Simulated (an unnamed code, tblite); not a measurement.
**The cluster LiNbO3: which spin state is lowest**

Is the singlet the ground state of the cluster LiNbO3? Other spin states are computed and compared level by level.

Computed with the unnamed code, Gaussian basis. Level: as each input shows.

Plan: triplet, relaxed (GFN1-xTB, GFN2-xTB, PBE0-D4/def2-TZVP, PBE-D4/def2-TZVP, r2SCAN-D4/def2-TZVP, BLYP-D4/def2-TZVP, r2SCAN0-D4/def2-TZVP, PBE-QIDH/def2-TZVP, B2PLYP/def2-TZVP, CAM-B3LYP-D4/def2-TZVP, RPA/def2-TZVP); quintet, relaxed (GFN1-xTB, GFN2-xTB, PBE0-D4/def2-TZVP, PBE-D4/def2-TZVP, r2SCAN-D4/def2-TZVP, BLYP-D4/def2-TZVP, r2SCAN0-D4/def2-TZVP, PBE-QIDH/def2-TZVP, B2PLYP/def2-TZVP, CAM-B3LYP-D4/def2-TZVP, RPA/def2-TZVP); broken-symmetry singlet, at the geometry of the singlet (PBE0-D4/def2-TZVP, PBE-D4/def2-TZVP, r2SCAN-D4/def2-TZVP); the singlet's energies come from earlier runs.

3 further runs of the same task are left out: 3 set aside as unsound or not needed. Runs told in other sessions of the task aren't counted.

## Step 1: The structure

The geometry is that of the singlet, from an earlier relaxation (B3LYP-D4/def2-TZVP). At that level it is the lowest of the isomers that a small search found.

5 atoms, charge 0, spin multiplicity 1.

Atoms are counted from 1 here; the program's logs count them from 0.

Bond lengths: Li1–O3 1.916 Å, Li1–O4 1.916 Å, Li1–O5 1.994 Å, Nb2–O3 2.001 Å, Nb2–O4 2.001 Å, Nb2–O5 1.733 Å, O3–O4 1.466 Å. Angles: O3–Li1–O4 45.0°, O3–Li1–O5 89.2°, O4–Li1–O5 89.2°, O3–Nb2–O4 43.0°, O3–Nb2–O5 94.4°, O4–Nb2–O5 94.4°, Li1–O3–Nb2 81.6°, Li1–O3–O4 67.5°, Nb2–O3–O4 68.5°, Li1–O4–Nb2 81.6°, Li1–O4–O3 67.5°, Nb2–O4–O3 68.5°, Li1–O5–Nb2 86.5°.

Nb takes a core potential in the def2 sets. No spin-orbit coupling is included.

## Step 2: Relaxing the triplet

in.yaml reads:

```yaml
crystal:
  periodic: [false, false, false]
  atoms:
    - {symbol: Li, position_ang: [0.960339, -0.514667, 0.737075]}
    - {symbol: Nb, position_ang: [-0.926825, 0.826404, -0.358798]}
    - {symbol: O, position_ang: [-0.472897, -1.122831, -0.379108]}
    - {symbol: O, position_ang: [0.517443, -0.332892, -1.117813]}
    - {symbol: O, position_ang: [-0.078060, 1.143986, 1.118644]}
basis:
  gaussian: {orbitals: def2-TZVP}
magnetization: {spin_polarized: true, initial_magnetization: 2}
hamiltonian: {xc: {name: B3LYP}, dispersion: d4}
scf: {lower_state_search: "off"}
output: {orbitals: {seedname: orbitals}}
relax: {f_tol: 0.02, max_steps: 100}
```

Command:

```sh
$ dft run in.yaml --threads 4 --pin off --events-out ev --progress --plain --max-ram 3916MiB
```

Standard output (excerpt; [...] marks lines left out):

```text
Functional definition: B3LYP
  name "B3LYP"
  cite "Stephens, Devlin, Chabalowski & Frisch, J. Phys. Chem. 98, 11623 (1994) doi:10.1021/j100096a001"
  cite "Becke, Phys. Rev. A 38, 3098 (1988) doi:10.1103/PhysRevA.38.3098"
  cite "Lee, Yang & Parr, Phys. Rev. B 37, 785 (1988) doi:10.1103/PhysRevB.37.785"
  cite "Vosko, Wilk & Nusair, Can. J. Phys. 58, 1200 (1980) doi:10.1139/p80-159"
[...]
953 factors; their error is unknown
[...]
mean field -7900.23609405 eV, -290.3283214842 hartree, gradient 8.1e-6 eV, S^2 2.005524; 0 other end points of the search recorded, 0 dependent functions left out
[...]
reference -7900.23634955 eV, -290.3283308733 hartree; 21, 19 occupied and 126, 128 virtual orbitals, 953 factors
[...]
Total energy: -7900.48428888 eV, -290.3374424756 hartree
Atom 0 at     0.954147    -0.509511     0.734293 Å, force    -0.001921    -0.008569    -0.011730 eV/Å
Atom 1 at    -0.894350     0.808601    -0.334307 Å, force     0.008362     0.002879     0.014287 eV/Å
Atom 2 at    -0.480254    -1.156243    -0.413095 Å, force    -0.000093    -0.002408     0.005927 eV/Å
Atom 3 at     0.517976    -0.360008    -1.157705 Å, force     0.005772     0.002277     0.001542 eV/Å
Atom 4 at    -0.097518     1.217161     1.170814 Å, force    -0.012120     0.005820    -0.010025 eV/Å
Dipole moment:     0.427179    -0.253333     0.301779 e Å
Checks for a lower state left out: stability, starts, cluster_reference, orbital_swaps, neighbouring_geometries, increment
```

Wall time 12 s (4 threads of Arm Neoverse V2, shared host).

Relaxation path: (the energy doesn't fall at every step)

```
step  energy from step 1 (eV)  largest force component (eV/Å)
   1                   0.0000                          0.8337
   2                  -0.0581                          0.2628
   3                  -0.0653                          0.1235
   4                  -0.0369                          1.1921
   5                  -0.0678                          0.0316
   6                  -0.0682                          0.0143
```

Close pairs (by a distance rule), those that changed most:

```
   bond  before (Å)  after (Å)  change (Å)
 Li1–O5       1.994      2.068      +0.075
Li1–Nb2       2.561      2.509      -0.052
 Li1–O4       1.916      1.947      +0.032
 Li1–O3       1.916      1.947      +0.032
 Nb2–O5       1.733      1.751      +0.018
  O3–O4       1.466      1.478      +0.012
 Nb2–O4       2.001      2.010      +0.008
 Nb2–O3       2.001      2.010      +0.008
```

## Step 3: Triplet, first pass, PBE0-D4/def2-SVP

start.molden holds the orbitals of an earlier run on this state, given as this run's starting guess.

in.yaml reads:

```yaml
crystal:
  periodic: [false, false, false]
  atoms:
    - {symbol: Li, position_ang: [0.954147, -0.509511, 0.734293]}
    - {symbol: Nb, position_ang: [-0.894350, 0.808601, -0.334307]}
    - {symbol: O, position_ang: [-0.480254, -1.156243, -0.413095]}
    - {symbol: O, position_ang: [0.517976, -0.360008, -1.157705]}
    - {symbol: O, position_ang: [-0.097518, 1.217161, 1.170814]}
basis:
  gaussian: {orbitals: def2-SVP, initial_orbitals: start.molden}
magnetization: {spin_polarized: true, initial_magnetization: 2}
hamiltonian: {xc: pbe0, dispersion: d4}
output: {orbitals: {seedname: orbitals}}
```

Same command.

Standard output (excerpt; [...] marks lines left out):

```text
Functional definition: PBE0
  name "PBE0"
  cite "Adamo & Barone, J. Chem. Phys. 110, 6158 (1999) doi:10.1063/1.478522"
  cite "Perdew, Burke & Ernzerhof, Phys. Rev. Lett. 77, 3865 (1996) doi:10.1103/PhysRevLett.77.3865"
  parent pbe
[...]
840 factors; integrals over basis functions are off by at most 1.1e-3 eV
[...]
mean field -7884.32876251 eV, -289.7437378324 hartree, gradient 2.5e-5 eV, S^2 2.009711; 4 other end points of the search recorded, 0 dependent functions left out
reference -7884.32882268 eV, -289.7437400435 hartree; 21, 19 occupied and 61, 63 virtual orbitals, 840 factors
Total energy: -7884.41794453 eV, -289.7470152109 hartree
```

It took 4.4 s on 4 threads of Arm Neoverse V2, shared host.

HOMO -4.55 eV, LUMO -1.93 eV (over both spins); ⟨S²⟩ 2.010 (pure: 2.00).

## Step 4: Triplet, GFN1-xTB

Tight binding, by tblite at 300 K electronic temperature and without a spin-polarisation term:

```python
tblite.interface.Calculator('GFN1-xTB', numbers, positions, charge=0, uhf=2).singlepoint()
```

Energy -442.2939 eV.

## Step 5: Triplet, GFN2-xTB

Tight binding, by tblite at 300 K electronic temperature and without a spin-polarisation term:

```python
tblite.interface.Calculator('GFN2-xTB', numbers, positions, charge=0, uhf=2).singlepoint()
```

Energy -387.5346 eV.

## Step 6: Triplet, PBE0-D4/def2-TZVP

in.yaml: that of step 3 with these lines changed.

```diff
@@ -9,5 +9,6 @@
 basis:
-  gaussian: {orbitals: def2-SVP, initial_orbitals: start.molden}
+  gaussian: {orbitals: def2-TZVP, initial_orbitals: start.molden}
 magnetization: {spin_polarized: true, initial_magnetization: 2}
 hamiltonian: {xc: pbe0, dispersion: d4}
+scf: {omitted_lower_state_checks: [starts]}
 output: {orbitals: {seedname: orbitals}}
```

Same command.

Standard output (excerpt; [...] marks lines left out):

```text
Functional definition: PBE0
  name "PBE0"
  cite "Adamo & Barone, J. Chem. Phys. 110, 6158 (1999) doi:10.1063/1.478522"
  cite "Perdew, Burke & Ernzerhof, Phys. Rev. Lett. 77, 3865 (1996) doi:10.1103/PhysRevLett.77.3865"
  parent pbe
[...]
953 factors; their error is unknown
[...]
mean field -7892.27905012 eV, -290.0359055131 hartree, gradient 2.5e-5 eV, S^2 2.009702; 0 other end points of the search recorded, 0 dependent functions left out
reference -7892.27909475 eV, -290.0359071530 hartree; 21, 19 occupied and 126, 128 virtual orbitals, 953 factors
Total energy: -7892.36821659 eV, -290.0391823204 hartree
Checks for a lower state left out: starts
```

Run time: 3.4 s. Hardware: 4 threads of Arm Neoverse V2, shared host.

HOMO -4.56 eV, LUMO -1.97 eV (over both spins); ⟨S²⟩ 2.010 (pure: 2.00).

## Step 7: Triplet, PBE-D4/def2-TZVP

in.yaml: that of step 6 with these lines changed.

```diff
@@ -11,3 +11,3 @@
 magnetization: {spin_polarized: true, initial_magnetization: 2}
-hamiltonian: {xc: pbe0, dispersion: d4}
+hamiltonian: {xc: pbe, dispersion: d4}
 scf: {omitted_lower_state_checks: [starts]}
```

Same command.

Standard output (excerpt; [...] marks lines left out):

```text
Functional definition: PBE
  name "PBE"
  cite "Perdew, Burke & Ernzerhof, Phys. Rev. Lett. 77, 3865 (1996) doi:10.1103/PhysRevLett.77.3865"
  parent pbe
[...]
900 factors; their error is unknown
[...]
mean field -7893.96641536 eV, -290.0979150420 hartree, gradient 4.5e-6 eV, S^2 2.008501; 0 other end points of the search recorded, 0 dependent functions left out
reference -7893.96647492 eV, -290.0979172308 hartree; 21, 19 occupied and 126, 128 virtual orbitals, 900 factors
Total energy: -7894.07359600 eV, -290.1018538577 hartree
Checks for a lower state left out: starts
```

Run time: 2.1 s. Hardware: 4 threads of Arm Neoverse V2, shared host.

Report: HOMO -3.42 eV, LUMO -2.80 eV (over both spins); ⟨S²⟩ 2.009 (pure: 2.00).

## Step 8: Triplet, r2SCAN-D4/def2-TZVP

in.yaml: that of step 7 with these lines changed.

```diff
@@ -11,3 +11,3 @@
 magnetization: {spin_polarized: true, initial_magnetization: 2}
-hamiltonian: {xc: pbe, dispersion: d4}
+hamiltonian: {xc: r2scan, dispersion: d4}
 scf: {omitted_lower_state_checks: [starts]}
```

The command is unchanged.

Standard output (excerpt; [...] marks lines left out):

```text
Functional definition: r2SCAN
  name "r2SCAN"
  cite "Furness, Kaplan, Ning, Perdew & Sun, J. Phys. Chem. Lett. 11, 8208 (2020) doi:10.1021/acs.jpclett.0c02405"
  cite "Furness, Kaplan, Ning, Perdew & Sun, J. Phys. Chem. Lett. 11, 9248 (2020) doi:10.1021/acs.jpclett.0c03077"
  parent r2scan
[...]
900 factors; their error is unknown
[...]
mean field -7897.82035607 eV, -290.2395447508 hartree, gradient 1.2e-5 eV, S^2 2.011495; 0 other end points of the search recorded, 0 dependent functions left out
reference -7897.82038699 eV, -290.2395458869 hartree; 21, 19 occupied and 126, 128 virtual orbitals, 900 factors
Total energy: -7897.84285832 eV, -290.2403716931 hartree
Checks for a lower state left out: starts
```

Wall time 5.5 s (4 threads of Arm Neoverse V2, shared host).

Report: HOMO -3.74 eV, LUMO -2.72 eV (over both spins); ⟨S²⟩ 2.011 (pure: 2.00).

## Step 9: Triplet, BLYP-D4/def2-TZVP

in.yaml: that of step 8 with these lines changed.

```diff
@@ -11,3 +11,3 @@
 magnetization: {spin_polarized: true, initial_magnetization: 2}
-hamiltonian: {xc: r2scan, dispersion: d4}
+hamiltonian: {xc: {name: BLYP}, dispersion: d4}
 scf: {omitted_lower_state_checks: [starts]}
```

Same command.

Standard output (excerpt; [...] marks lines left out):

```text
Functional definition: BLYP
  name "BLYP"
  cite "Becke, Phys. Rev. A 38, 3098 (1988) doi:10.1103/PhysRevA.38.3098"
  cite "Lee, Yang & Parr, Phys. Rev. B 37, 785 (1988) doi:10.1103/PhysRevB.37.785"
[...]
900 factors; their error is unknown
[...]
mean field -7898.90358379 eV, -290.2793526351 hartree, gradient 1.7e-5 eV, S^2 2.005014; 0 other end points of the search recorded, 0 dependent functions left out
reference -7898.90391651 eV, -290.2793648623 hartree; 21, 19 occupied and 126, 128 virtual orbitals, 900 factors
Total energy: -7899.14194099 eV, -290.2881121008 hartree
Checks for a lower state left out: starts
```

It took 2.4 s on 4 threads of Arm Neoverse V2, shared host.

From the report: HOMO -3.26 eV, LUMO -2.64 eV (over both spins); ⟨S²⟩ 2.005 (pure: 2.00).

## Step 10: Triplet, r2SCAN0-D4/def2-TZVP

in.yaml: that of step 9 with these lines changed.

```diff
@@ -11,3 +11,3 @@
 magnetization: {spin_polarized: true, initial_magnetization: 2}
-hamiltonian: {xc: {name: BLYP}, dispersion: d4}
+hamiltonian: {xc: {name: r2SCAN0}, dispersion: d4}
 scf: {omitted_lower_state_checks: [starts]}
```

Launched as before.

Standard output (excerpt; [...] marks lines left out):

```text
Functional definition: r2SCAN0
  name "r2SCAN0"
  cite "Bursch, Neugebauer, Ehlert & Grimme, J. Chem. Phys. 156, 134105 (2022) doi:10.1063/5.0086040"
  cite "Furness, Kaplan, Ning, Perdew & Sun, J. Phys. Chem. Lett. 11, 8208 (2020) doi:10.1021/acs.jpclett.0c02405"
  cite "Furness, Kaplan, Ning, Perdew & Sun, J. Phys. Chem. Lett. 11, 9248 (2020) doi:10.1021/acs.jpclett.0c03077"
  parent r2scan
[...]
953 factors; their error is unknown
[...]
mean field -7895.00265852 eV, -290.1359962755 hartree, gradient 7.3e-6 eV, S^2 2.011699; 0 other end points of the search recorded, 0 dependent functions left out
reference -7895.00268188 eV, -290.1359971340 hartree; 21, 19 occupied and 126, 128 virtual orbitals, 953 factors
Total energy: -7895.03010908 eV, -290.1370050650 hartree
Checks for a lower state left out: starts
```

Wall time 13 s (4 threads of Arm Neoverse V2, shared host); peak memory 0.6 GiB.

Report: HOMO -4.78 eV, LUMO -1.94 eV (over both spins); ⟨S²⟩ 2.012 (pure: 2.00).

## Step 11: Triplet, PBE-QIDH/def2-TZVP

in.yaml: that of step 10 with these lines changed.

```diff
@@ -11,4 +11,3 @@
 magnetization: {spin_polarized: true, initial_magnetization: 2}
-hamiltonian: {xc: {name: r2SCAN0}, dispersion: d4}
+hamiltonian: {xc: {name: PBE-QIDH}}
 scf: {omitted_lower_state_checks: [starts]}
-output: {orbitals: {seedname: orbitals}}
```

Same command.

Standard output (excerpt; [...] marks lines left out):

```text
Functional definition: PBE-QIDH
  name "PBE-QIDH"
  cite "Brémond, Sancho-García, Pérez-Jiménez & Adamo, J. Chem. Phys. 141, 031101 (2014) doi:10.1063/1.4890314"
  cite "Perdew, Burke & Ernzerhof, Phys. Rev. Lett. 77, 3865 (1996) doi:10.1103/PhysRevLett.77.3865"
[...]
1123 factors; integrals over basis functions are off by at most 9.9e-4 eV
[...]
mean field -7877.48345124 eV, -289.4921772832 hartree, gradient 9.7e-6 eV, S^2 2.015106; 0 other end points of the search recorded, 0 dependent functions left out
3 core orbitals not correlated: weight in the atoms' cores, before any rotation towards them, 1.000 or more for the frozen orbitals, at most 0.000 for the correlated occupied ones
reference -7877.48346934 eV, -289.4921779480 hartree; 18, 16 occupied and 126, 128 virtual orbitals, 1123 factors
second order -34.92947470 eV of doubles, -0.00000000 eV of singles
Total energy: -7889.12662757 eV, -289.9200561211 hartree
Checks for a lower state left out: starts
```

Wall time 4.5 s (4 threads of Arm Neoverse V2, shared host).

Report: ⟨S²⟩ 2.015 (pure: 2.00).

## Step 12: Triplet, B2PLYP/def2-TZVP

in.yaml: that of step 11 with these lines changed.

```diff
@@ -11,3 +11,3 @@
 magnetization: {spin_polarized: true, initial_magnetization: 2}
-hamiltonian: {xc: {name: PBE-QIDH}}
+hamiltonian: {xc: {name: B2PLYP}}
 scf: {omitted_lower_state_checks: [starts]}
```

Same command.

Standard output (excerpt; [...] marks lines left out):

```text
Functional definition: B2PLYP
  name "B2PLYP"
  cite "Grimme, J. Chem. Phys. 124, 034108 (2006) doi:10.1063/1.2148954"
  cite "Becke, Phys. Rev. A 38, 3098 (1988) doi:10.1103/PhysRevA.38.3098"
  cite "Lee, Yang & Parr, Phys. Rev. B 37, 785 (1988) doi:10.1103/PhysRevB.37.785"
[...]
1123 factors; integrals over basis functions are off by at most 9.9e-4 eV
[...]
mean field -7882.78792756 eV, -289.6871131922 hartree, gradient 1.6e-6 eV, S^2 2.009376; 0 other end points of the search recorded, 0 dependent functions left out
3 core orbitals not correlated: weight in the atoms' cores, before any rotation towards them, 1.000 or more for the frozen orbitals, at most 0.000 for the correlated occupied ones
reference -7882.78808484 eV, -289.6871189721 hartree; 18, 16 occupied and 126, 128 virtual orbitals, 1123 factors
second order -38.12564804 eV of doubles, -0.00000000 eV of singles
Total energy: -7893.08200981 eV, -290.0654137374 hartree
Checks for a lower state left out: starts
```

It took 4.5 s on 4 threads of Arm Neoverse V2, shared host.

Report: ⟨S²⟩ 2.009 (pure: 2.00).

[end of part 1 of 3]
